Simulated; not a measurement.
# Mg vacancy in Mg, part 2 of 2

What does a Mg vacancy cost in Mg, and how do its neighbours move? It is set in a cell of 36 host atoms.

DFT r2SCAN, scalar-relativistic, plane waves, PAW. The steps go on from the part before.

## Step 7: The output, continued: Mg vacancy (site c), charge +0, atoms relaxed at the host's cell

The log, continued (excerpt; [...] marks lines left out):

```text
[...]
--- Relaxed structure (2 steps of the walk, 2 accepted, 0 SCFs on fresh bases) ---
  F+E_penalty+E_count = -67422.99029891 eV   max|allowed force component| = 6.159e-3 eV/Å
  atoms:
    - { symbol: Mg, position: [0.44444444444444453, 0.5555555555555556, 0.8750000000000001] }
    - { symbol: Mg, position: [0.11205436897155725, 0.5558238339317082, 0.37500000000000006] }
    - { symbol: Mg, position: [0.11028639736050369, 0.5550602772889083, 0.8750000000000001] }
    - { symbol: Mg, position: [0.7771027982934844, 0.5558238339317081, 0.37500000000000006] }
    - { symbol: Mg, position: [0.7781072132617382, 0.5550602772889084, 0.8750000000000001] }
    - { symbol: Mg, position: [0.444176166068292, 0.22289720170651584, 0.37500000000000006] }
    - { symbol: Mg, position: [0.44493972271109183, 0.22189278673826207, 0.8750000000000001] }
[...]
    - { symbol: Mg, position: [0.5548332940371944, 0.11074998035193048, 0.6255119660061009] }
    - { symbol: Mg, position: [0.22285665923011613, 0.11237998512689885, 0.12458803367248776] }
    - { symbol: Mg, position: [0.22285665923011613, 0.11237998512689885, 0.6254119663275124] }
    - { symbol: Mg, position: [0.8892500196480696, 0.11074998035193045, 0.12448803399389927] }
    - { symbol: Mg, position: [0.8892500196480696, 0.11074998035193045, 0.6255119660061009] }
    - { symbol: Mg, position: [0.5545071086629294, 0.7756808839925255, 0.1261733318700427] }
    - { symbol: Mg, position: [0.5545071086629294, 0.7756808839925255, 0.6238266681299575] }
    - { symbol: Mg, position: [0.22285665923011613, 0.777143340769884, 0.12458803367248776] }
    - { symbol: Mg, position: [0.22285665923011613, 0.777143340769884, 0.6254119663275124] }
    - { symbol: Mg, position: [0.8876200148731012, 0.777143340769884, 0.12458803367248776] }
    - { symbol: Mg, position: [0.8876200148731012, 0.777143340769884, 0.6254119663275124] }
```

Wall time 1.9 min (8 threads of Intel Xeon at 2.10GHz (Emerald Rapids), shared host); peak memory 6 GiB.

The steps of the relaxation:

| step | energy from step 1 (eV/cell) | largest force component (eV/Å) |
| --- | --- | --- |
| 1 | 0.0000 | 0.0636 |
| 2 | -0.0082 | 0.0062 |

Step 1 is the start.

The largest move, 0.02 Å, is shared by several atoms, Mg21 among them.

For the maps the cell is shifted so that the defect's site lies at its middle.

Density in a lattice plane of the grid's cell (edges 9.57 and 9.57 Å, at 0.490 of the third edge), which holds Mg.

Values in e/Å³, 12 rows by 12 columns:
```
 0.09  0.09  0.15  0.22  0.09  0.09  0.14  0.21  0.09  0.09  0.15  0.21
 0.10  0.15 26.72  0.53  0.10  0.15 26.45  0.54  0.10  0.15 26.61  0.52
 0.11  0.22  0.53  0.11  0.11  0.23  0.57  0.09  0.09  0.22  0.57  0.11
 0.10  0.09  0.10  0.11  0.10  0.08  0.05  0.05  0.05  0.07  0.10  0.11
 0.09  0.09  0.15  0.23  0.08  0.04  0.02  0.02  0.03  0.06  0.15  0.22
 0.10  0.14 26.45  0.57  0.05  0.02  0.01  0.02  0.04  0.14 27.06  0.49
 0.11  0.21  0.54  0.09  0.05  0.02  0.02  0.04  0.08  0.23  0.51  0.11
 0.10  0.09  0.10  0.09  0.05  0.03  0.04  0.08  0.10  0.10  0.10  0.11
 0.09  0.09  0.15  0.22  0.07  0.06  0.14  0.23  0.10  0.09  0.15  0.22
 0.10  0.15 26.61  0.57  0.10  0.15 27.06  0.51  0.10  0.15 26.72  0.53
 0.11  0.21  0.52  0.11  0.11  0.22  0.49  0.11  0.11  0.22  0.53  0.11
 0.10  0.09  0.10  0.11  0.10  0.09  0.10  0.11  0.10  0.09  0.10  0.11
```
Columns run along the first of these edges and rows up along the second, over one cell in 12 and 12 even steps from the bottom left corner. Atoms in the plane (fractional): Mg at (0.17, 0.49), Mg at (0.84, 0.49), Mg at (0.51, 0.16), Mg at (0.17, 0.16), Mg at (0.84, 0.16), Mg at (0.51, 0.83), Mg at (0.17, 0.83), Mg at (0.84, 0.83).

ELF in the same plane.

Ten even steps from '0' (0.03) to '9' (0.71):
```
666631126666411267663113
565024205650242057602420
760444307604443087044430
821545058315350693153505
810420699104305981042069
841137999500157762003899
776677688754344444578877
566510015532111124651001
573045303310000024204530
750524304210000132062421
821553055200002461155307
820101885210025882010289
853379975211357997336899
767874223333322587766435
567201003651010057620100
661255406712553066125540
840525139405251384052513
811551299115512981155129
830005998300059983000599
865578888655788886557888
```
Columns run along the first of these edges and rows up along the second, over one cell in 24 and 20 even steps from the bottom left corner. Atoms in the plane (fractional): Mg at (0.17, 0.49), Mg at (0.84, 0.49), Mg at (0.51, 0.16), Mg at (0.17, 0.16), Mg at (0.84, 0.16), Mg at (0.51, 0.83), Mg at (0.17, 0.83), Mg at (0.84, 0.83).

Both are smooth fields of the valence electrons: close to the nuclei they are not physical.

Outside the cores ELF peaks at 0.79 between the atoms, 1.8 Å from Mg; 0.70 on the Mg–Mg line, 1.7 Å from Mg.

## Step 8: Formation energy and levels

| charge | E(defect cell) - E(host) (eV) | formation energy (eV) | moment over the host's (μB) | largest move (Å) | neighbours |
| --- | --- | --- | --- | --- | --- |
| 0 | 1927.486 | 1.08 | 0.00 | 0.02 | 6 Mg at 3.13 Å, 6 Mg at 3.18 Å |

Atoms are taken from and returned to the elements' standard states: Mg -1926.405 eV an atom at this level.

## Step 9: What came out

What follows sums up all 2 parts. Changes of volume or cell count from the first structure of part 1.

| quantity | value |
| --- | --- |
| relaxed cell | a = 3.190 Å, b = 3.190 Å, c = 5.118 Å, α = 90.00°, β = 90.00°, γ = 120.00° |
| space group (0.01 Å) | P6_3/mmc (No. 194) |
| volume | 22.56 Å³/atom |
| host gap | none (metal) |
| formation energy, neutral | 1.08 eV |
| nearest atoms after relaxation, one image of each, neutral | 6 Mg at 3.13 Å, 6 Mg at 3.18 Å |

**Reading.** The cell grew by 0.7 % in volume on relaxing. A measured lattice constant a of Mg is 3.209 Å (300 K; powder; quoted in “Thermoelastic equation of state and melting of Mg metal at high pressure and high temperature”, 2019, arxiv:1909.00645); the calculated 3.190 Å misses it by -0.6 %. Against the measured lattice constant c of Mg, 5.211 Å (300 K; powder; quoted in “Thermoelastic equation of state and melting of Mg metal at high pressure and high temperature”, 2019, arxiv:1909.00645), the calculated 5.118 Å is off by -1.8 %. 2 values of this kind are on record (5.211 to 5.213 Å); this one was drawn at random, those with a stated uncertainty first. That is the cell relaxed with r2SCAN, without thermal expansion or zero-point motion. The neutral defect costs 1.08 eV against the elements. Spin polarisation was off in the neutral run, so a moment could not show there. With 36 host sites the defect feels its images, so energies are good to tenths of an eV at best. A distortion of lower symmetry was not tried.
